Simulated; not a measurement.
# NaI: single points about a listed cell

How do energy, forces, pressure and gap of NaI change under random distortions, further strains and shifts, distortions that keep the symmetry, other functionals? Each case is one self-consistent run.

Computed with an electronic-structure code (DFT PBEsol, scalar-relativistic, plane waves, PAW, unless a step's input says otherwise).

### 1 Starting point

It takes space group Pmma (No. 51, orthorhombic). Conventional cell: a = 4.622 Å, b = 4.270 Å, c = 7.798 Å, α = 90.00°, β = 90.00°, γ = 90.00°. Na (site symmetry mm2) has 4 I at 3.15 Å as nearest neighbours. I (site symmetry mm2) is surrounded by 4 Na at 3.15 Å.

Coordinates:

```cif
data_structure
_symmetry_space_group_name_H-M 'Pmma'
_symmetry_Int_Tables_number 51
_cell_length_a 4.6222
_cell_length_b 4.2697
_cell_length_c 7.7984
_cell_angle_alpha 90.000
_cell_angle_beta 90.000
_cell_angle_gamma 90.000
_cell_volume 153.90
loop_
_atom_site_label
_atom_site_type_symbol
_atom_site_symmetry_multiplicity
_atom_site_Wyckoff_symbol
_atom_site_fract_x
_atom_site_fract_y
_atom_site_fract_z
_atom_site_occupancy
Na1 Na 2 e 0.75000 0.00000 0.27503 1
I1 I 2 f 0.75000 0.50000 0.74243 1
```

The structure comes from the Materials Project (structure only).

### 2 A change within a subgroup

Against the listed cell: strain xx, yy, zz, yz, xz, xy = +0.4, +0.3, -1.1, +0.0, -0.2, +0.0 %; atoms moved by 0.15 Å root mean square, at most 0.16 Å.

Input file input.yaml:

```yaml
crystal:
  lattice:
    - [4.6414376974, 0.0, -0.0075804233]
    - [0.0, 4.2827668872, 0.0]
    - [-0.0127893498, 0.0, 7.7095604062]
  atoms:
    - { symbol: Na, position: [0.2188416458, 0.4951258462, 0.2673858179] }
    - { symbol: Na, position: [0.7811583542, 0.4951258462, 0.7326141821] }
    - { symbol: I, position: [0.2740697878, 0.0048741538, 0.7313518017] }
    - { symbol: I, position: [0.7259302122, 0.0048741538, 0.2686481983] }
basis:
  ecutwfc: 420
kpoints:
  mp_grid: { grid: [6, 6, 4] }
hamiltonian:
  xc: pbesol
scf:
  occupations: { method: gaussian, width: 0.02 }
output:
  forces: true
  stress: true
  eigenvalues: true
  populations: true
```

Started as:

```console
$ dft run input.yaml --threads 1 --pin off --max-ram 1331MiB --backend cpu --events-out ev --progress --plain --runs-dir out
```

What it wrote, shortened:

```text
Warning: RAYON_NUM_THREADS=1 ignored (pool sized by the plan → 1); use --threads N
[...]
Pseudopotentials: kind: paw
Pseudopotential: Na, paw, valence charge 9, recommended cutoff 420 eV (normal), Na.paw
Pseudopotential: I, paw, valence charge 17, recommended cutoff 420 eV (normal), I.paw
Functional definition: PBEsol
[...]
Crystal: 4 atoms, lattice volume = 153.252 Å³
Basis set: ecut = 420 eV, 3009 PW (Γ), exchange–correlation on 64×60×108 points (8 copies of the dense FFT grid, shifted against one another)
Bands: 32, of which v1, the nominal top of the filled ones, is band 26 counted from 1 (25 counted from 0)
Symmetry: 2 space group operations
Space group: P2 (ITA 3), of the structure as read, at distance tolerance 5.4e-5 Å
k-points: 56 of 144 (time reversal used)
[...]
SCF iter   1: F=—  HF=-17820.821508 eV  |F-HF|=—  |Δ(HF+E_count)|=         —  Δρ=1.81e-3  dr2=3.14e-3  ethr=1.77e-3  ⟨swp⟩=8.1  Hψ=8217  notcnv=0
[...]
SCF iter   6: F=-17820.817714 eV  HF=-17820.817714 eV  |F-HF|=6.48e-8  |Δ(HF+E_count)|=   1.59e-6  Δρ=6.49e-6  dr2=8.01e-8  ethr=1.92e-10  ⟨swp⟩=9.5  Hψ=10244  notcnv=0
[...]
SCF converged after 6 iterations
Free energy (F): -17820.817714 eV
[...]
E sigma→0 (E₀):  -17820.817714 eV
Fermi energy:    3.821716 eV
[...]
--- Forces (eV/Å), atoms counted from 1 ---
  atom   1  Na     0.07173601     0.04232259     0.02030369
  atom   2  Na    -0.07173601     0.04232259    -0.02030369
  atom   3  I     -0.03196094    -0.04235302     0.09934952
  atom   4  I      0.03196094    -0.04235302    -0.09934952
[...]
--- Stress (GPa, compression-positive) ---
       -0.652569       0.000000      -0.151261
        0.000000      -0.813710      -0.000000
       -0.151261      -0.000000      -0.174196
  P = ⅓ Tr σ = -0.5468 GPa (-5.468 kbar)
--- Band table (eV; the first three rows and the last of 56) ---
[...]
--- Löwdin populations: 4 sites ---
  site symbol       q [e]
     0     Na      8.3431
     1     Na      8.3431
     2      I     17.6106
     3      I     17.6106
  spilling = 0.001781 (of n_electrons = 52.000000)
```

Run time: 15 s. Hardware: 1 thread of an x86-64 CPU, shared host; peak memory 0.52 GiB.

By site:

```csv
atom,Löwdin electrons
Na1,8.34
Na2,8.34
I3,17.61
I4,17.61
```

Sizes of the forces (eV/Å): Na1 0.09, Na2 0.09, I3 0.11, I4 0.11.

### 3 Random moves and strain, cell strained

Against the listed cell: strain xx, yy, zz, yz, xz, xy = +3.1, +4.8, +3.5, +0.7, -0.3, -2.0 %; atoms moved by 0.15 Å root mean square, at most 0.18 Å.

Input file input.yaml:

```yaml
crystal:
  lattice:
    - [4.7633253568, -0.0924441861, -0.0126648535]
    - [-0.085394032, 4.4738360338, 0.0297171231]
    - [-0.0213675722, 0.0542767526, 8.0733550198]
  atoms:
    - { symbol: Na, position: [0.2495175467, 0.4901304578, 0.2972189302] }
    - { symbol: Na, position: [0.7202047244, 0.5093870729, 0.7278157436] }
    - { symbol: I, position: [0.2726450152, 0.0130243294, 0.7299474914] }
    - { symbol: I, position: [0.7576327136, -0.0125418601, 0.245019117] }
basis:
  ecutwfc: 420
kpoints:
  mp_grid: { grid: [6, 6, 4] }
hamiltonian:
  xc: pbesol
scf:
  occupations: { method: gaussian, width: 0.02 }
output:
  forces: true
  stress: true
  eigenvalues: true
  populations: true
```

Started as:

```console
$ dft run input.yaml --threads 1 --pin off --max-ram 1331MiB --backend cpu --events-out ev --progress --plain --runs-dir out
```

What it wrote, shortened:

```text
Warning: RAYON_NUM_THREADS=1 ignored (pool sized by the plan → 1); use --threads N
[...]
Pseudopotentials: kind: paw
Pseudopotential: Na, paw, valence charge 9, recommended cutoff 420 eV (normal), Na.paw
Pseudopotential: I, paw, valence charge 17, recommended cutoff 420 eV (normal), I.paw
Functional definition: PBEsol
[...]
Crystal: 4 atoms, lattice volume = 171.973 Å³
Basis set: ecut = 420 eV, 3349 PW (Γ), exchange–correlation on 64×60×108 points (8 copies of the dense FFT grid, shifted against one another)
Bands: 32, of which v1, the nominal top of the filled ones, is band 26 counted from 1 (25 counted from 0)
Symmetry: 1 space group operations
Space group: P1 (ITA 1), of the structure as read, at distance tolerance 5.6e-5 Å
k-points: 76 of 144 (time reversal used)
[...]
SCF iter   1: F=—  HF=-17820.679237 eV  |F-HF|=—  |Δ(HF+E_count)|=         —  Δρ=1.71e-3  dr2=2.84e-3  ethr=1.77e-3  ⟨swp⟩=8.3  Hψ=11217  notcnv=0  defer=2
[...]
SCF iter   7: F=-17820.675595 eV  HF=-17820.675595 eV  |F-HF|=2.89e-8  |Δ(HF+E_count)|=   2.14e-7  Δρ=2.50e-6  dr2=2.09e-8  ethr=1.92e-10  ⟨swp⟩=11.0  Hψ=11870  notcnv=0
[...]
SCF converged after 7 iterations
Free energy (F): -17820.675595 eV
[...]
E sigma→0 (E₀):  -17820.675595 eV
Fermi energy:    2.825678 eV
[...]
--- Forces (eV/Å), atoms counted from 1 ---
  atom   1  Na     0.01218419    -0.01152590    -0.06989450
  atom   2  Na     0.19880781     0.09870215     0.08119837
  atom   3  I     -0.19586129    -0.05842930    -0.11336400
  atom   4  I     -0.01516185    -0.02875364     0.10208796
[...]
--- Stress (GPa, compression-positive) ---
       -1.671101       0.231322       0.026847
        0.231322      -2.068209       0.095541
        0.026847       0.095541      -0.565649
  P = ⅓ Tr σ = -1.4350 GPa (-14.350 kbar)
--- Band table (eV; the first three rows and the last of 76) ---
[...]
--- Löwdin populations: 4 sites ---
  site symbol       q [e]
     0     Na      8.3360
     1     Na      8.3276
     2      I     17.6204
     3      I     17.6263
  spilling = 0.001727 (of n_electrons = 52.000000)
```

Wall time 19 s (1 thread of an x86-64 CPU, shared host); peak memory 0.61 GiB.

By site:

| atom | Löwdin electrons |
| --- | --- |
| Na1 | 8.34 |
| Na2 | 8.33 |
| I3 | 17.62 |
| I4 | 17.63 |

### 4 A change within the space group

What differs from the listed cell: strain xx, yy, zz, yz, xz, xy = +3.8, +1.3, +0.3, +0.0, +0.0, +0.0 %; atoms moved by 0.06 Å root mean square, at most 0.08 Å.

Input file input.yaml:

```yaml
crystal:
  lattice:
    - [4.7960505987, 0.0, 0.0]
    - [0.0, 4.3234144464, 0.0]
    - [0.0, 0.0, 7.8189717338]
  atoms:
    - { symbol: Na, position: [0.25, 0.5, 0.2793630505] }
    - { symbol: Na, position: [0.75, 0.5, 0.7206369495] }
    - { symbol: I, position: [0.25, 0.0, 0.7524082617] }
    - { symbol: I, position: [0.75, 0.0, 0.2475917383] }
basis:
  ecutwfc: 420
kpoints:
  mp_grid: { grid: [6, 6, 4] }
hamiltonian:
  xc: pbesol
scf:
  occupations: { method: gaussian, width: 0.02 }
output:
  forces: true
  stress: true
  eigenvalues: true
```

Started as:

```console
$ dft run input.yaml --threads 1 --pin off --max-ram 1331MiB --backend cpu --events-out ev --progress --plain --runs-dir out
```

What it wrote, shortened:

```text
Warning: RAYON_NUM_THREADS=1 ignored (pool sized by the plan → 1); use --threads N
[...]
Pseudopotentials: kind: paw
Pseudopotential: Na, paw, valence charge 9, recommended cutoff 420 eV (normal), Na.paw
Pseudopotential: I, paw, valence charge 17, recommended cutoff 420 eV (normal), I.paw
Functional definition: PBEsol
[...]
Crystal: 4 atoms, lattice volume = 162.129 Å³
Basis set: ecut = 420 eV, 3145 PW (Γ), exchange–correlation on 72×60×108 points (8 copies of the dense FFT grid, shifted against one another)
Bands: 32, of which v1, the nominal top of the filled ones, is band 26 counted from 1 (25 counted from 0)
Symmetry: 8 space group operations
Space group: Pmma (ITA 51), of the structure as read, at distance tolerance 5.5e-5 Å
k-points: 48 of 144
[...]
SCF iter   1: F=—  HF=-17820.765984 eV  |F-HF|=—  |Δ(HF+E_count)|=         —  Δρ=1.73e-3  dr2=2.36e-3  ethr=1.77e-3  ⟨swp⟩=8.1  Hψ=6982  notcnv=0  defer=1
[...]
SCF iter   7: F=-17820.762375 eV  HF=-17820.762375 eV  |F-HF|=1.55e-8  |Δ(HF+E_count)|=   1.43e-7  Δρ=2.86e-6  dr2=2.05e-8  ethr=1.92e-10  ⟨swp⟩=9.2  Hψ=6456  notcnv=0
[...]
SCF converged after 7 iterations
Free energy (F): -17820.762375 eV
[...]
E sigma→0 (E₀):  -17820.762375 eV
Fermi energy:    3.299998 eV
[...]
--- Forces (eV/Å), atoms counted from 1 ---
  atom   1  Na    -0.00000000     0.00000000    -0.07688446
  atom   2  Na     0.00000000     0.00000000     0.07688446
  atom   3  I     -0.00000000     0.00000000    -0.13615590
  atom   4  I      0.00000000     0.00000000     0.13615590
[...]
--- Stress (GPa, compression-positive) ---
       -1.820648       0.000000       0.000000
        0.000000      -1.522524       0.000000
        0.000000       0.000000      -0.685480
  P = ⅓ Tr σ = -1.3429 GPa (-13.429 kbar)
--- Band table (eV; the first three rows and the last of 48) ---
[...]
```

Run time: 5.5 s. Hardware: 1 thread of an x86-64 CPU, shared host; peak memory 0.54 GiB.

[end of part 1 of 2]
